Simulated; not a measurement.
# F₂H₄N₂Si₂: a spread of methods and bases, part 2 of 2

Gaussian basis; the settings change from run to run. Earlier steps stand in the parts before.

## Step 6: wB97/def2-TZVPP

This run has finite nuclei, high accuracy, the search for lower states set to full.

in.yaml

```yaml
crystal:
  periodic: [false, false, false]
  atoms:
    - {symbol: F, position_ang: [0.469797, -1.147622, -2.207203]}
    - {symbol: Si, position_ang: [0.759521, -0.675507, -0.715075]}
    - {symbol: N, position_ang: [-0.493236, -0.994707, 0.415578]}
    - {symbol: Si, position_ang: [-0.724241, 0.673430, 0.752652]}
    - {symbol: F, position_ang: [-2.165807, 1.248536, 0.399922]}
    - {symbol: N, position_ang: [0.503036, 0.994315, -0.405307]}
    - {symbol: H, position_ang: [2.097105, -1.222064, -0.419068]}
    - {symbol: H, position_ang: [-0.907524, -1.834655, 0.768935]}
    - {symbol: H, position_ang: [-0.485848, 1.126257, 2.135979]}
    - {symbol: H, position_ang: [0.947187, 1.832008, -0.726412]}
basis:
  gaussian: {orbitals: def2-TZVPP, nuclear_model: gaussian}
hamiltonian: {xc: {name: wB97}}
accuracy: high
scf: {lower_state_search: full}
output: {forces: true}
```

Started as:

```bash
dft run in.yaml --threads 4 --pin off --events-out ev --progress --plain --max-ram 10444MiB
```

The program printed:

```text
Functional definition: wB97
  name "wB97"
  cite "Chai & Head-Gordon, J. Chem. Phys. 128, 084106 (2008) doi:10.1063/1.2834918"
  cite "Becke, J. Chem. Phys. 107, 8554 (1997) doi:10.1063/1.475007"
  parameter omega = 0.4/bohr
  parameter cx1 = 1.13116
  parameter cx2 = -2.74915
  parameter cx3 = 12.0900
  parameter cx4 = -5.71642
  parameter css1 = -2.55352
  parameter css2 = 11.8926
  parameter css3 = -26.9452
  parameter css4 = 17.0927
  parameter cos1 = 3.99051
  parameter cos2 = -17.0066
  parameter cos3 = 1.07292
  parameter cos4 = 8.88211
  # The coefficients of nought are those of the uniform gas.
  exchange = spin_sum(e_x_unif_sr(omega)*poly(b97_u_x, 1, cx1, cx2, cx3, cx4)) + exact_x_lr(omega)
  correlation = spin_sum(e_c_pw_same_spin*poly(b97_u_same, 1, css1, css2, css3, css4))
      + integral(e_c_pw_opposite_spin*poly(b97_u_opposite, 1, cos1, cos2, cos3, cos4))
4542 factors; integrals over basis functions are off by at most 4.3e-8 eV
776 factors; integrals over basis functions are off by at most 2.5e-9 eV
mean field evaluation 1: about -24234.4598 eV, gradient 7.4e1 eV
mean field evaluation 2: about -24234.4602 eV, gradient 7.4e1 eV
mean field evaluation 4: about -24243.4514 eV, gradient 3.7e0 eV
mean field evaluation 8: about -24243.4816 eV, gradient 4.8e-1 eV
mean field evaluation 16: about -24243.4821 eV, gradient 7.9e-5 eV
mean field -24243.48209493 eV, -890.9315341662 hartree, gradient 5.0e-8 eV, S^2 0.000000; 0 other end points of the search recorded, 0 dependent functions left out
the calculation of the forces begins
reference -24243.48209375 eV, -890.9315341228 hartree; 32, 32 occupied and 232, 232 virtual orbitals, 4542 factors
Total energy: -24243.48209375 eV, -890.9315341228 hartree
Atom 0 at     0.469797    -1.147622    -2.207203 Å, force    -0.056749    -0.095248    -0.299335 eV/Å
Atom 1 at     0.759521    -0.675507    -0.715075 Å, force     0.182791     0.004011     0.230264 eV/Å
Atom 2 at    -0.493236    -0.994707     0.415578 Å, force    -0.024775    -0.071515     0.041588 eV/Å
Atom 3 at    -0.724241     0.673430     0.752652 Å, force     0.217824    -0.026815     0.195715 eV/Å
Atom 4 at    -2.165807     1.248536     0.399922 Å, force    -0.289198     0.115941    -0.069408 eV/Å
Atom 5 at     0.503036     0.994315    -0.405307 Å, force     0.049607     0.069754    -0.014933 eV/Å
Atom 6 at     2.097105    -1.222064    -0.419068 Å, force    -0.059973     0.023139    -0.016730 eV/Å
Atom 7 at    -0.907524    -1.834655     0.768935 Å, force    -0.000911     0.001141    -0.002637 eV/Å
Atom 8 at    -0.485848     1.126257     2.135979 Å, force    -0.014084    -0.018767    -0.062151 eV/Å
Atom 9 at     0.947187     1.832008    -0.726412 Å, force    -0.004533    -0.001641    -0.002372 eV/Å
Dipole moment:     0.279619    -0.016907     0.298210 e Å
```

It took 22 s on 4 threads of INTEL XEON PLATINUM 8581C at 2.30GHz, shared host; peak memory 2.4 GiB.

Largest force 0.319 eV/Å, dipole 1.97 D.

## Step 7: wPBEh/aug-pcseg-2

Options: unrestricted orbitals, relativity set to none.

in.yaml: that of step 6 with these lines changed.

```diff
@@ -14,6 +14,5 @@
 basis:
-  gaussian: {orbitals: def2-TZVPP, nuclear_model: gaussian}
-hamiltonian: {xc: {name: wB97}}
-accuracy: high
-scf: {lower_state_search: full}
+  gaussian: {orbitals: aug-pcseg-2}
+magnetization: {spin_polarized: true, initial_magnetization: 0}
+hamiltonian: {xc: {name: wPBEh}, pseudopotentials: {relativity: none}}
 output: {forces: true}
```

The command is unchanged.

The program printed:

```text
Functional definition: wPBEh
  name "wPBEh"
  cite "Heyd, Scuseria & Ernzerhof, J. Chem. Phys. 118, 8207 (2003) doi:10.1063/1.1564060"
  cite "Krukau, Vydrov, Izmaylov & Scuseria, J. Chem. Phys. 125, 224106 (2006) doi:10.1063/1.2404663"
  cite "Heyd & Scuseria, J. Chem. Phys. 120, 7274 (2004) doi:10.1063/1.1668634"
  cite "Ernzerhof & Perdew, J. Chem. Phys. 109, 3313 (1998) doi:10.1063/1.476928"
  cite "Perdew, Burke & Ernzerhof, Phys. Rev. Lett. 77, 3865 (1996) doi:10.1103/PhysRevLett.77.3865"
  parent pbe
  parameter a = 0.25
  parameter omega = 0.11/bohr
  exchange = wpbe_x - a*pbe_x_sr(omega) + a*exact_x_sr(omega)
  correlation = pbe_c
1690 factors; their error is unknown
180 factors; integrals over basis functions are off by at most 1.5e-6 eV
mean field evaluation 1: about -24216.5483 eV, gradient 6.6e1 eV
mean field evaluation 2: about -24185.9081 eV, gradient 1.0e2 eV
mean field evaluation 4: about -24231.5864 eV, gradient 7.7e0 eV
mean field evaluation 8: about -24231.7565 eV, gradient 4.2e-2 eV
mean field evaluation 16: about -24231.8521 eV, gradient 2.0e-5 eV
mean field -24231.85214249 eV, -890.5041412973 hartree, gradient 2.0e-5 eV, S^2 0.000000; 0 other end points of the search recorded, 0 dependent functions left out
the calculation of the forces begins
reference -24231.85221966 eV, -890.5041441331 hartree; 32, 32 occupied and 344, 344 virtual orbitals, 1690 factors
Total energy: -24231.85221966 eV, -890.5041441331 hartree
Atom 0 at     0.469797    -1.147622    -2.207203 Å, force    -0.009007     0.001130    -0.009228 eV/Å
Atom 1 at     0.759521    -0.675507    -0.715075 Å, force     0.061303    -0.039905    -0.021312 eV/Å
Atom 2 at    -0.493236    -0.994707     0.415578 Å, force    -0.010966    -0.012735     0.001486 eV/Å
Atom 3 at    -0.724241     0.673430     0.752652 Å, force    -0.022943     0.037718     0.062129 eV/Å
Atom 4 at    -2.165807     1.248536     0.399922 Å, force    -0.008409     0.000449    -0.009829 eV/Å
Atom 5 at     0.503036     0.994315    -0.405307 Å, force     0.005008     0.013496    -0.008272 eV/Å
Atom 6 at     2.097105    -1.222064    -0.419068 Å, force    -0.012997     0.005646    -0.001885 eV/Å
Atom 7 at    -0.907524    -1.834655     0.768935 Å, force     0.011178     0.020154    -0.007886 eV/Å
Atom 8 at    -0.485848     1.126257     2.135979 Å, force    -0.001467    -0.005010    -0.013318 eV/Å
Atom 9 at     0.947187     1.832008    -0.726412 Å, force    -0.011701    -0.020943     0.008115 eV/Å
Dipole moment:     0.280613    -0.016908     0.299216 e Å
```

Run time: 15 s. Hardware: 4 threads of INTEL XEON PLATINUM 8581C at 2.30GHz, shared host; peak memory 2.1 GiB.

Largest force 0.076 eV/Å, dipole 1.97 D, ⟨S²⟩ 0.000.

## Step 8: rPW86-PBE/6-31++G**

Set apart from the defaults: D3(BJ) with three-body dispersion.

in.yaml: that of step 7 with these lines changed.

```diff
@@ -14,5 +14,3 @@
 basis:
-  gaussian: {orbitals: aug-pcseg-2}
-magnetization: {spin_polarized: true, initial_magnetization: 0}
-hamiltonian: {xc: {name: wPBEh}, pseudopotentials: {relativity: none}}
-output: {forces: true}
+  gaussian: {orbitals: "6-31++G**"}
+hamiltonian: {xc: {name: rPW86-PBE}, dispersion: d3bjatm}
```

Launched as before.

The program printed:

```text
Functional definition: rPW86-PBE
  name "rPW86-PBE"
  cite "Murray, Lee & Langreth, J. Chem. Theory Comput. 5, 2754 (2009) doi:10.1021/ct900365q"
  cite "Perdew, Burke & Ernzerhof, Phys. Rev. Lett. 77, 3865 (1996) doi:10.1103/PhysRevLett.77.3865"
  parent pbe
  exchange = rpw86_x
  correlation = pbe_c
1414 factors; their error is unknown
mean field evaluation 1: about -24247.1299 eV, gradient 1.1e2 eV
mean field evaluation 2: about -24154.3570 eV, gradient 2.0e2 eV
mean field evaluation 4: about -24269.3756 eV, gradient 2.5e1 eV
mean field evaluation 8: about -24270.3302 eV, gradient 2.2e-1 eV
mean field evaluation 16: about -24270.2814 eV, gradient 1.3e-4 eV
mean field -24270.28139733 eV, -891.9163903642 hartree, gradient 2.8e-5 eV, S^2 0.000000; 0 other end points of the search recorded, 0 dependent functions left out
reference -24270.28158839 eV, -891.9163973858 hartree; 32, 32 occupied and 114, 114 virtual orbitals, 1414 factors
Total energy: -24270.53223813 eV, -891.9256085937 hartree
```

Wall time 2.1 s (4 threads of INTEL XEON PLATINUM 8581C at 2.30GHz, shared host); peak memory 0.28 GiB.

## Step 9: revPBE0/6-31G

Set apart from the defaults: D3(BJ) dispersion, high accuracy.

in.yaml: that of step 8 with these lines changed.

```diff
@@ -14,3 +14,4 @@
 basis:
-  gaussian: {orbitals: "6-31++G**"}
-hamiltonian: {xc: {name: rPW86-PBE}, dispersion: d3bjatm}
+  gaussian: {orbitals: 6-31G}
+hamiltonian: {xc: {name: revPBE0}, dispersion: d3bj}
+accuracy: high
```

The command is unchanged.

The program printed:

```text
Functional definition: revPBE0
  name "revPBE0"
  cite "Zhang & Yang, Phys. Rev. Lett. 80, 890 (1998) doi:10.1103/PhysRevLett.80.890"
  cite "Adamo & Barone, J. Chem. Phys. 110, 6158 (1999) doi:10.1063/1.478522"
  cite "Perdew, Burke & Ernzerhof, Phys. Rev. Lett. 77, 3865 (1996) doi:10.1103/PhysRevLett.77.3865"
  parameter a = 0.25
  parameter kappa = 1.245
  parameter beta = 0.06672455060314922
  exchange = (1 - a)*pbe_x(kappa = kappa, mu = beta*pi^2/3) + a*exact_x
  correlation = pbe_c(beta = beta)
1767 factors; integrals over basis functions are off by at most 4.0e-9 eV
mean field evaluation 1: about -24214.9329 eV, gradient 7.7e1 eV
mean field evaluation 2: about -24206.2243 eV, gradient 9.8e1 eV
mean field evaluation 4: about -24225.8945 eV, gradient 3.0e0 eV
mean field evaluation 8: about -24226.1198 eV, gradient 8.6e-2 eV
mean field evaluation 16: about -24226.1199 eV, gradient 4.1e-6 eV
mean field -24226.11986841 eV, -890.2934841104 hartree, gradient 3.9e-8 eV, S^2 0.000000; 0 other end points of the search recorded, 0 dependent functions left out
reference -24226.11987231 eV, -890.2934842534 hartree; 32, 32 occupied and 38, 38 virtual orbitals, 1767 factors
Total energy: -24226.65815915 eV, -890.3132659302 hartree
```

Wall time 1.4 s (4 threads of INTEL XEON PLATINUM 8581C at 2.30GHz, shared host); peak memory 0.29 GiB.

## Step 10: HSE06/def2-TZVPD

Options: density fitting with cc-pVTZ-jkfit, D3(BJ) dispersion.

in.yaml: that of step 9 with these lines changed.

```diff
@@ -14,4 +14,3 @@
 basis:
-  gaussian: {orbitals: 6-31G}
-hamiltonian: {xc: {name: revPBE0}, dispersion: d3bj}
-accuracy: high
+  gaussian: {orbitals: def2-TZVPD, fitting: {mean_field: cc-pVTZ-jkfit}}
+hamiltonian: {xc: {name: HSE06}, dispersion: d3bj}
```

Same command.

The program printed:

```text
Functional definition: HSE06
  name "HSE06"
  cite "Heyd, Scuseria & Ernzerhof, J. Chem. Phys. 118, 8207 (2003) doi:10.1063/1.1564060"
  cite "Krukau, Vydrov, Izmaylov & Scuseria, J. Chem. Phys. 125, 224106 (2006) doi:10.1063/1.2404663"
  cite "Heyd & Scuseria, J. Chem. Phys. 120, 7274 (2004) doi:10.1063/1.1668634"
  cite "Ernzerhof & Perdew, J. Chem. Phys. 109, 3313 (1998) doi:10.1063/1.476928"
  cite "Perdew, Burke & Ernzerhof, Phys. Rev. Lett. 77, 3865 (1996) doi:10.1103/PhysRevLett.77.3865"
  parent pbe
  parameter a = 0.25
  parameter omega = 0.11/bohr
  # The whole range is PBE's own exchange, as in plane waves. The composition of these papers is wPBEh.
  exchange = pbe_x - a*pbe_x_sr(omega) + a*exact_x_sr(omega)
  correlation = pbe_c
678 factors; integrals over basis functions are off by at most 8.4e-1 eV
678 factors; integrals over basis functions are off by at most 4.3e-7 eV
mean field evaluation 1: about -24215.7470 eV, gradient 8.9e1 eV
mean field evaluation 2: about -24191.3109 eV, gradient 1.3e2 eV
mean field evaluation 4: about -24229.1459 eV, gradient 8.8e0 eV
mean field evaluation 8: about -24229.2626 eV, gradient 3.5e-1 eV
mean field evaluation 16: about -24229.2628 eV, gradient 2.6e-5 eV
mean field -24229.26284899 eV, -890.4089865163 hartree, gradient 2.6e-5 eV, S^2 0.000000; 0 other end points of the search recorded, 0 dependent functions left out
reference -24229.26291228 eV, -890.4089888422 hartree; 32, 32 occupied and 244, 244 virtual orbitals, 678 factors
Total energy: -24229.43812691 eV, -890.4154278611 hartree
```

Run time: 2.6 s. Hardware: 4 threads of INTEL XEON PLATINUM 8581C at 2.30GHz, shared host; peak memory 0.88 GiB.

## Step 11: The runs in one table

```tsv
level	charge	multiplicity	geometry	functions	energy (eV)	time
LC-wPBE/STO-3G	0	1	scaled	42	-23923.427	0.45 s
B3LYP/def2-TZVP	0	1	relaxed	222	-24246.665	2.1 s
CAM-B3LYP/def2-SVPD	0	1	relaxed	166	-24227.357	1.4 s
B97/aug-cc-pVDZ	-1	2	scaled	182	-24233.739	33 s
wB97/def2-TZVPP	0	1	relaxed	264	-24243.482	22 s
wPBEh/aug-pcseg-2	0	1	relaxed	376	-24231.852	15 s
rPW86-PBE/6-31++G**	0	1	relaxed	146	-24270.532	2.1 s
revPBE0/6-31G	0	1	relaxed	70	-24226.658	1.4 s
HSE06/def2-TZVPD	0	1	relaxed	276	-24229.438	2.6 s
```

## Step 12: Outcome

What follows sums up all 2 parts.

| quantity | value |
| --- | --- |
| runs | 9 |
| quickest | LC-wPBE/STO-3G, 0.45 s |
| slowest | B97/aug-cc-pVDZ, 33 s |
| spread of total energies, same state and geometry | 43.9 eV |
| dipole, same state and geometry | 1.92 to 1.97 D |

B97/aug-cc-pVDZ took 72 times as long as LC-wPBE/STO-3G. The jobs differ in tasks and options as well as level. The totals spread over 44 eV; they can't be compared across methods or bases. At the PBE0-D4/def2-TZVP geometry and in the same state, the sound runs without point charges leave forces up to 0.32 eV/Å (wB97/def2-TZVPP), against 2.6 eV/Å where the atoms were moved. At that geometry and state the dipole changes by 3 % between the lowest and highest value.

Hardware for the timed runs behind this: 4 threads of Intel Xeon Platinum 8581C. The machines were shared, and the program was a development build.
